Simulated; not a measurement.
# In2CuO4: guest atoms put in, part 4 of 4

The task, for In2CuO4: relax the crystal and put Li on empty sites and find the uptake energy and the swelling.

DFT PBE+D3(BJ), scalar-relativistic, plane waves, PAW. The steps go on from the part before.

### Step 5. Changed: ecutwfc 22.0 Ry, occupations.method tetrahedron, width left out

Input file input.yaml:

```yaml
crystal:
  lattice:
    - [-1.9076452679, 1.9076452679, 5.6144226982]
    - [1.9076452679, -1.9076452679, 5.6144226982]
    - [1.9076452679, 1.9076452679, -5.6144226982]
  atoms:
    - { symbol: In, position: [0.3468297202, 0.3468297202, 0.0] }
    - { symbol: In, position: [0.6531702798, 0.6531702798, 0.0] }
    - { symbol: Cu, position: [0.0, 0.0, 0.0], spin: 0.16 }
    - { symbol: O, position: [0.5, 0.0, 0.5], spin: 0.03 }
    - { symbol: O, position: [0.0, 0.5, 0.5], spin: 0.03 }
    - { symbol: O, position: [0.75, 0.25, 0.5] }
    - { symbol: O, position: [0.25, 0.75, 0.5] }
basis:
  ecutwfc: "22.0 Ry"
kpoints:
  mp_grid: { grid: [12, 12, 12] }
hamiltonian:
  xc: pbe
  dispersion: d3bj
scf:
  occupations: { method: tetrahedron }
output:
  forces: true
  eigenvalues: true
  stress: true
magnetization:
  spin_polarized: true
```

Run with:

```
dft run input.yaml --threads 2 --pin off --max-ram 5120MiB --backend cpu --events-out ev --progress --plain --runs-dir out
```

The program printed, cut to the lines that bear on the results:

```text
Warning: output.forces, output.stress, relax.cell or npt_langevin: where a Kohn–Sham band that disperses or a degenerate level is filled in part under the method tetrahedron, the forces or the stress that this run publishes need not agree with its energy (scf.occupations.method in the [...]
Warning: basis.ecutwfc = 299.325248705868 eV is below the records' recommended 420 eV, and the density's cutoff is lower with it unless basis.ecutrho_ratio is high enough to keep the records' density cutoff: compare with a run at a higher cutoff
Warning: RAYON_NUM_THREADS=2 ignored (pool sized by the plan → 2); use --threads N
[...]
Pseudopotentials: kind: paw
Pseudopotential: In, paw, valence charge 13, recommended cutoff 420 eV (normal), In.paw
Pseudopotential: Cu, paw, valence charge 19, recommended cutoff 420 eV (normal), Cu.paw
[...]
WARN: the starting moments were not kept: the SCF closed with an absolute magnetisation of 7.6e-6 μB, where they sum to 0.22 μB in size (3 sites). That is at most 0.1 of that sum. Measured as dr2_m measures the in/out step, that magnetisation stands 9.9e-11 eV from none, at or under the [...]
Absolute magnetization: 0.0000 μB (∫|ρ↑−ρ↓|, with the PAW one-centre terms)
Spin contamination: 0.0000 ħ² per cell (⟨S²⟩ above its minimum at these occupations)
[...]
Free energy (F): -20087.417615 eV
[...]
E sigma→0 (E₀):  -20087.417615 eV
Fermi energy:    11.091952 eV
[...]
--- Forces (eV/Å), atoms counted from 1 ---
  atom   1  In    -0.00000000     0.00000000    -0.10233346
  atom   2  In     0.00000000    -0.00000000     0.10233346
  atom   3  Cu     0.00000000    -0.00000000    -0.00000000
  atom   4  O      0.00000000     0.00000000    -0.00000000
  atom   5  O      0.00000000    -0.00000000     0.00000000
  atom   6  O     -0.00000000     0.00000000    -0.00000000
  atom   7  O      0.00000000     0.00000000     0.00000000
[...]
--- Stress (GPa, compression-positive) ---
       -1.538442      -0.000000       0.000000
       -0.000000      -1.538442      -0.000000
        0.000000      -0.000000      -0.803922
  P = ⅓ Tr σ = -1.2936 GPa (-12.936 kbar)
--- Band table (eV; the first three rows and the last of 326) ---
[...]
```

It took 26 s on 2 threads of Arm Neoverse V2, shared host; peak memory 0.7 GiB.

```
    run     ending          energy change  pressure (GPa)  gap (eV)  force (eV/Å)  cycles     time
 step 4  converged                      0             0.0      0.00          0.00       -  2.3 min
variant  converged  +315.6 meV/atom (σ→0)            -1.3      0.00          0.10      16     26 s
```

Changing the cutoff and smearing moves the energy by +315.6 meV/atom (σ→0 values), and the pressure goes from 0.0 to -1.3 GPa and the largest force goes from 0.00 to 0.10 eV/Å. More than one kind of setting changed, and this run alone doesn't tell their shares apart. The log warns that the cutoff is under what these potentials recommend, so the shift holds truncation error. The variant is not converged in its settings.

### Step 6. Case: 1 Li put on empty site 1 in one host cell

The empty site lies 1.45 Å from the nearest host atom; the cell of 1 host cell is widened for the start only if the site is tight.

The cell holds 2 In, 1 Cu, 4 O, 1 Li: a = 6.852 Å, b = 6.852 Å, c = 6.852 Å, α = 144.33°, β = 144.33°, γ = 51.33°.

### Step 7. A first look at the start

Input file input.yaml:

```yaml
crystal:
  lattice:
    - [-2.0984097947, 2.0984097947, 6.175864968]
    - [2.0984097947, -2.0984097947, 6.175864968]
    - [2.0984097947, 2.0984097947, -6.175864968]
  atoms:
    - { symbol: In, position: [0.3468297202, 0.3468297202, 0.0] }
    - { symbol: In, position: [0.6531702798, 0.6531702798, 0.0] }
    - { symbol: Cu, position: [0.0, 0.0, 0.0], spin: 1.0 }
    - { symbol: O, position: [0.5, 0.0, 0.5] }
    - { symbol: O, position: [0.0, 0.5, 0.5] }
    - { symbol: O, position: [0.75, 0.25, 0.5] }
    - { symbol: O, position: [0.25, 0.75, 0.5] }
    - { symbol: Li, position: [0.1666666667, 0.9583333333, 0.7916666667] }
basis:
  ecutwfc: 420
kpoints:
  mp_grid: { grid: [6, 6, 6] }
hamiltonian:
  xc: pbe
  dispersion: d3bj
scf:
  occupations: { method: gaussian, width: 0.1 }
  lower_state_search: "off"
output:
  forces: true
  stress: true
  eigenvalues: true
  populations: true
magnetization:
  spin_polarized: true
```

Run with:

```
dft run input.yaml --threads 2 --pin off --max-ram 5120MiB --backend cpu --events-out ev --progress --plain --runs-dir out
```

The program printed, cut to the lines that bear on the results:

```text
Warning: RAYON_NUM_THREADS=2 ignored (pool sized by the plan → 2); use --threads N
[...]
Pseudopotentials: kind: paw
Pseudopotential: In, paw, valence charge 13, recommended cutoff 420 eV (normal), In.paw
Pseudopotential: Cu, paw, valence charge 19, recommended cutoff 420 eV (normal), Cu.paw
Pseudopotential: O, paw, valence charge 6, recommended cutoff 420 eV (normal), O.paw
Pseudopotential: Li, paw, valence charge 3, recommended cutoff 420 eV (normal), Li.paw
Functional definition: PBE
[...]
Crystal: 8 atoms, lattice volume = 108.777 Å³
[...]
WARN: the starting moments were not kept: the SCF closed with an absolute magnetisation of 7.9e-6 μB, where they sum to 1 μB in size (1 site). That is at most 0.1 of that sum. Measured as dr2_m measures the in/out step, that magnetisation stands 1.7e-11 eV from none, at or under the [...]
--- Stress (GPa, compression-positive) ---
      -15.700026       0.000000      -1.858423
        0.000000     -15.660557       0.000000
       -1.858426       0.000000      -7.601987
  P = ⅓ Tr σ = -12.9875 GPa (-129.875 kbar)
--- Band table (eV; the first three rows and the last of 136) ---
[...]
--- Löwdin populations: 8 sites ---
  site symbol       q [e]    m [muB]
     0     In     12.1208     0.0000
     1     In     12.2053     0.0000
     2     Cu     18.1095     0.0000
     3      O      6.7535    -0.0000
     4      O      6.7692    -0.0000
     5      O      6.7010     0.0000
     6      O      6.7869     0.0000
     7     Li      2.2725     0.0000
  spilling = 0.003908 (of n_electrons = 72.000000)
```

Run time: 68 s. Hardware: 2 threads of Arm Neoverse V2, shared host; peak memory 0.71 GiB.

### Step 8. What came out

The summary covers parts 1 to 4. Changes of volume or cell count from the first structure of part 1.

| quantity | value |
| --- | --- |
| relaxed cell (conventional) | a = 3.815 Å, b = 3.815 Å, c = 11.229 Å, α = 90.00°, β = 90.00°, γ = 90.00° |
| space group (0.01 Å) | I4/mmm (No. 139) |
| volume | 11.68 Å³/atom |
| 1 Li put on empty site 1 in one host cell | last run: coarse probe, converged |
| step 5, run with ecutwfc 22.0 Ry, occupations.method tetrahedron, width left out (against step 4) | +315.6 meV/atom; the pressure goes from 0.0 to -1.3 GPa; the largest force goes from 0.00 to 0.10 eV/Å |

In words: The relaxed volume is 13.6 % smaller than at the start. A change this large, from a start under high stress, points beyond the functional: the entry may be disordered, lack atoms or hold sites in another order than in this ordered cell, or the electronic state differs. No energy is quoted for cases whose relaxation was not finished.
